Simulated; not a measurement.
# Y2Ni7: a trial structure relaxed

Where does Y2Ni7 go from the start given, structure listed in a database for this formula (R-3m, No. 166)?

Program: an electronic-structure code. Level of theory: DFT PBE, scalar-relativistic, plane waves, PAW. These are calculated values, not measurements.

**What is known from experiment.**

Y₂Ni₇, rhombohedral Gd₂Co₇-type phase (R-3m): measured structure, magnetism and heat capacity

Y₂Ni₇ is a ferromagnet at low temperature, described as weak and itinerant [1]. In an annealed arc-melted polycrystal, the temperature derivative of the susceptibility, measured in 2 kOe, puts the Curie temperature near 53 K [1]. In single crystals grown from calcium flux, with about 2% Ca by EDX, the magnetization rises strongly on cooling below 55 K [2]. The two figures rest on different criteria and agree well.

Rietveld refinement of powder X-ray data gives, on hexagonal axes, a = 4.952 Å and c = 36.230 Å for the polycrystal [1], and a = 4.9465(3) Å and c = 36.260(2) Å for a single-phase sample that microprobe analysis shows to be slightly nickel-poor [3]. The differences have opposite signs in a and c, so they are not a uniform scaling of the cell.

The ordered moment is small. The flux-grown crystals saturate quickly at 0.51 μB per formula unit at 2 K [2], or about 0.07 μB per Ni. The polycrystal reaches 0.06 μB per Ni at 4 K and 50 kOe without full saturation, which the source tentatively links to itinerancy [1]. Spin fluctuations probably keep these moments below that of a static mean-field calculation. The Curie–Weiss effective moment, 0.93 μB per Ni from data above 200 K [1], is a paramagnetic quantity, not a measure of the ordered moment itself.

A low-temperature heat capacity fit with electronic, spin-wave and lattice terms gives a linear coefficient of 52.3 mJ/(mol K²), which the source calls enhanced [1]. The Debye temperature of 306 K derived from the same fit [1] is doubtful: the printed T³ coefficient and formula, with nine atoms per formula unit, give roughly 330 K.

Sources

[1] "Investigation of weak itinerant ferromagnetism and critical behavior of Y$_2$Ni$_7$" (2011, arXiv:1111.6343)
[2] "Single crystal growth from light, volatile, and reactive materials using lithium and calcium flux" (2014, arXiv:1402.6004)
[3] "Improvement of reversible H storage capacity by fine tuning of the composition in the pseudo-binary systems A2-xLaxNi7 (A = Gd, Sm, Y, Mg)" (2021, arXiv:2102.04161)

The runs below aren't set against these values.

## 1. The starting structure

It takes space group R-3m (No. 166, trigonal). The conventional cell has a = 4.938 Å, b = 4.938 Å, c = 36.107 Å, α = 90.00°, β = 90.00°, γ = 120.00°. Around Y (site symmetry 3m) lie 18 Ni at 2.86 to 3.27 Å. Around Y (site symmetry 3m) lie 12 Ni at 2.82 to 3.11 Å and 3 Y at 3.18 Å. Around Ni (site symmetry 3m) lie 6 Ni at 2.43 to 2.45 Å. Ni (site symmetry 3m) has 6 Ni at 2.44 Å as nearest neighbours. Around Ni (site symmetry m) lie 7 Ni at 2.43 to 2.51 Å. Around Ni (site symmetry 2/m) lie 8 Ni at 2.44 to 2.47 Å. Ni (site symmetry -3m) is surrounded by 6 Ni at 2.51 Å.

Structure file:

```xyz
18
Lattice="2.4689 1.4254 12.0356 -2.4689 1.4254 12.0356 0.0000 -2.8509 12.0356" Properties=species:S:1:pos:R:3 pbc="T T T"
Y     0.0000    0.0000    1.8211
Y     0.0000    0.0000   30.7933
Y     0.0000    0.0000   34.2858
Y     0.0000    0.0000    5.3136
Ni    0.0000    0.0000   10.0442
Ni    0.0000    0.0000   22.0878
Ni    1.2373   -0.7144   15.9940
Ni    0.0000    0.0000   14.0190
Ni    0.0000    1.4254   12.0356
Ni    1.2373    0.7144   20.1128
Ni    0.0000    0.0000   18.0534
Ni   -1.2373   -0.7144   15.9940
Ni    0.0000    0.0000   26.0626
Ni   -1.2373    0.7144   20.1128
Ni    0.0000    1.4287   15.9940
Ni    1.2345   -0.7127   12.0356
Ni   -1.2345   -0.7127   12.0356
Ni    0.0000   -1.4287   20.1128
```

## 2. A first look at the start

File input.yaml:

```yaml
crystal:
  lattice:
    - [2.468942016, 1.4254443375, 12.0356145209]
    - [-2.468942016, 1.4254443375, 12.0356145209]
    - [0.0, -2.8508886751, 12.0356145209]
  atoms:
    - { symbol: "Y", position: [0.050436, 0.050436, 0.050436] }
    - { symbol: "Y", position: [0.852838, 0.852838, 0.852838] }
    - { symbol: "Y", position: [0.949564, 0.949564, 0.949564] }
    - { symbol: "Y", position: [0.147162, 0.147162, 0.147162] }
    - { symbol: Ni, position: [0.278181, 0.278181, 0.278181], spin: 2.0 }
    - { symbol: Ni, position: [0.611735, 0.611735, 0.611735], spin: 2.0 }
    - { symbol: Ni, position: [0.610012, 0.108866, 0.610012], spin: 2.0 }
    - { symbol: Ni, position: [0.388265, 0.388265, 0.388265], spin: 2.0 }
    - { symbol: Ni, position: [0.5, 0.5, 0.0], spin: 2.0 }
    - { symbol: Ni, position: [0.891134, 0.389988, 0.389988], spin: 2.0 }
    - { symbol: Ni, position: [0.5, 0.5, 0.5], spin: 2.0 }
    - { symbol: Ni, position: [0.108866, 0.610012, 0.610012], spin: 2.0 }
    - { symbol: Ni, position: [0.721819, 0.721819, 0.721819], spin: 2.0 }
    - { symbol: Ni, position: [0.389988, 0.891134, 0.389988], spin: 2.0 }
    - { symbol: Ni, position: [0.610012, 0.610012, 0.108866], spin: 2.0 }
    - { symbol: Ni, position: [0.5, 0.0, 0.5], spin: 2.0 }
    - { symbol: Ni, position: [0.0, 0.5, 0.5], spin: 2.0 }
    - { symbol: Ni, position: [0.389988, 0.389988, 0.891134], spin: 2.0 }
basis:
  ecutwfc: 420
kpoints:
  mp_grid: { grid: [6, 6, 6] }
hamiltonian:
  xc: pbe
scf:
  occupations: { method: gaussian, width: 0.1 }
  lower_state_search: "off"
output:
  forces: true
  stress: true
  eigenvalues: true
  populations: true
magnetization:
  spin_polarized: true
```

On the command line:

```console
$ dft run input.yaml --threads 8 --pin off --max-ram 20480MiB --backend cpu --events-out ev --progress --plain --runs-dir out
```

Output (excerpt; [...] marks lines left out):

```text
Warning: RAYON_NUM_THREADS=8 ignored (pool sized by the plan → 8); use --threads N
[...]
Pseudopotentials: kind: paw
Pseudopotential: Y, paw, valence charge 11, recommended cutoff 420 eV (normal), Y.paw
Pseudopotential: Ni, paw, valence charge 18, recommended cutoff 420 eV (normal), Ni.paw
Functional definition: PBE
[...]
Crystal: 18 atoms, lattice volume = 254.144 Å³
Basis set: ecut = 420 eV, 4961 PW (Γ), FFT grids on a1−a3, a2−a3, a3, exchange–correlation on 72×72×180 points (8 copies of the dense FFT grid, shifted against one another)
Bands: 195, of which v1, the nominal top of the filled ones, is band 148 counted from 1 (147 counted from 0)
Symmetry: 12 space group operations
Space group: R-3m (ITA 166), of the structure as read, at distance tolerance 6.3e-5 Å
Magnetic group: BNS 166.97 (UNI 1327), of the structure as read, at distance tolerance 6.3e-5 Å
k-points: 32 of 216
[...]
Starting moments: Σ|m| = 28 μB on 14 of 18 sites
[...]
SCF iter   1: F=—  HF=-97159.408890 eV  |F-HF|=—  |Δ(HF+E_count)|=         —  Δρ=1.66e-1 (↑1.35e-1 ↓1.66e-1)  dr2=4.29e2  dr2_m=2.67e1  M=14.840 μB ∫|m|=16.970 μB  β_m=0.30  ethr=3.10e-3  ⟨swp⟩=5.3  Hψ=38385  notcnv=0  defer=594
[...]
spin=Collinear: Kerker preconditioning applied to the charge; magnetization (m = ρ↑ − ρ↓) channel mixes plain (no charge-response kernel on spin).
[...]
Free energy (F): -97157.690001 eV
[...]
E sigma→0 (E₀):  -97157.647102 eV
Entropy (-TS):   -0.085799 eV (-4.767 meV/atom)
Fermi energy:    15.747514 eV
[...]
--- Forces (eV/Å), atoms counted from 1 ---
  atom   1  Y      0.00000000    -0.00000000     0.03980954
  atom   2  Y      0.00000000    -0.00000000     0.03776513
  atom   3  Y      0.00000000     0.00000000    -0.03980954
  atom   4  Y      0.00000000     0.00000000    -0.03776513
  atom   5  Ni     0.00000000    -0.00000000     0.01611170
  atom   6  Ni     0.00000000    -0.00000000     0.02253173
  atom   7  Ni     0.00219470    -0.00126711    -0.00884956
  atom   8  Ni     0.00000000     0.00000000    -0.02253173
[...]
--- Stress (GPa, compression-positive) ---
        0.906406       0.000000      -0.000000
        0.000000       0.906406      -0.000000
       -0.000000      -0.000000       1.187593
  P = ⅓ Tr σ = 1.0001 GPa (10.001 kbar)
--- Band table (eV; the first three rows and the last of 64) ---
[...]
--- Löwdin populations: 18 sites ---
  site symbol       q [e]    m [muB]
     0      Y     11.0283    -0.0651
     1      Y     11.1030    -0.0560
     2      Y     11.0283    -0.0651
     3      Y     11.1030    -0.0560
     4     Ni     17.7864     0.2310
     5     Ni     17.7774     0.2448
     6     Ni     17.7670     0.1509
     7     Ni     17.7774     0.2448
     8     Ni     17.7793     0.3458
     9     Ni     17.7670     0.1509
    10     Ni     17.7290     0.0854
    11     Ni     17.7670     0.1509
    12     Ni     17.7864     0.2310
    13     Ni     17.7670     0.1509
    14     Ni     17.7670     0.1509
    15     Ni     17.7793     0.3458
    16     Ni     17.7793     0.3458
    17     Ni     17.7670     0.1509
  spilling = 0.009935 (of n_electrons = 296.000000)
```

It took 87 s on 8 threads of Arm Neoverse V2, shared host; peak memory 3.4 GiB.

Site by site:

| atom | moment in the atom's sphere (μB) | Löwdin electrons |
| --- | --- | --- |
| Y1 | -0.03 | 11.03 |
| Y2 | -0.02 | 11.10 |
| Y3 | -0.03 | 11.03 |
| Y4 | -0.02 | 11.10 |
| Ni5 | 0.23 | 17.79 |
| Ni6 | 0.25 | 17.78 |
| Ni7 | 0.15 | 17.77 |
| Ni8 | 0.25 | 17.78 |
| Ni9 | 0.35 | 17.78 |
| Ni10 | 0.15 | 17.77 |
| Ni11 | 0.09 | 17.73 |
| Ni12 | 0.15 | 17.77 |
| Ni13 | 0.23 | 17.79 |
| Ni14 | 0.15 | 17.77 |
| Ni15 | 0.15 | 17.77 |
| Ni16 | 0.35 | 17.78 |
| Ni17 | 0.35 | 17.78 |
| Ni18 | 0.15 | 17.77 |

The Löwdin counts miss 2.94 of the 296 electrons, which the atomic orbitals do not span, so they are no charges.

From the probe: pressure 1.0 GPa, largest force 0.04 eV/Å, gap on this mesh none (metal). By this gap the next run takes a mesh of 12×12×12.

(Continued in part 2 of 2.)
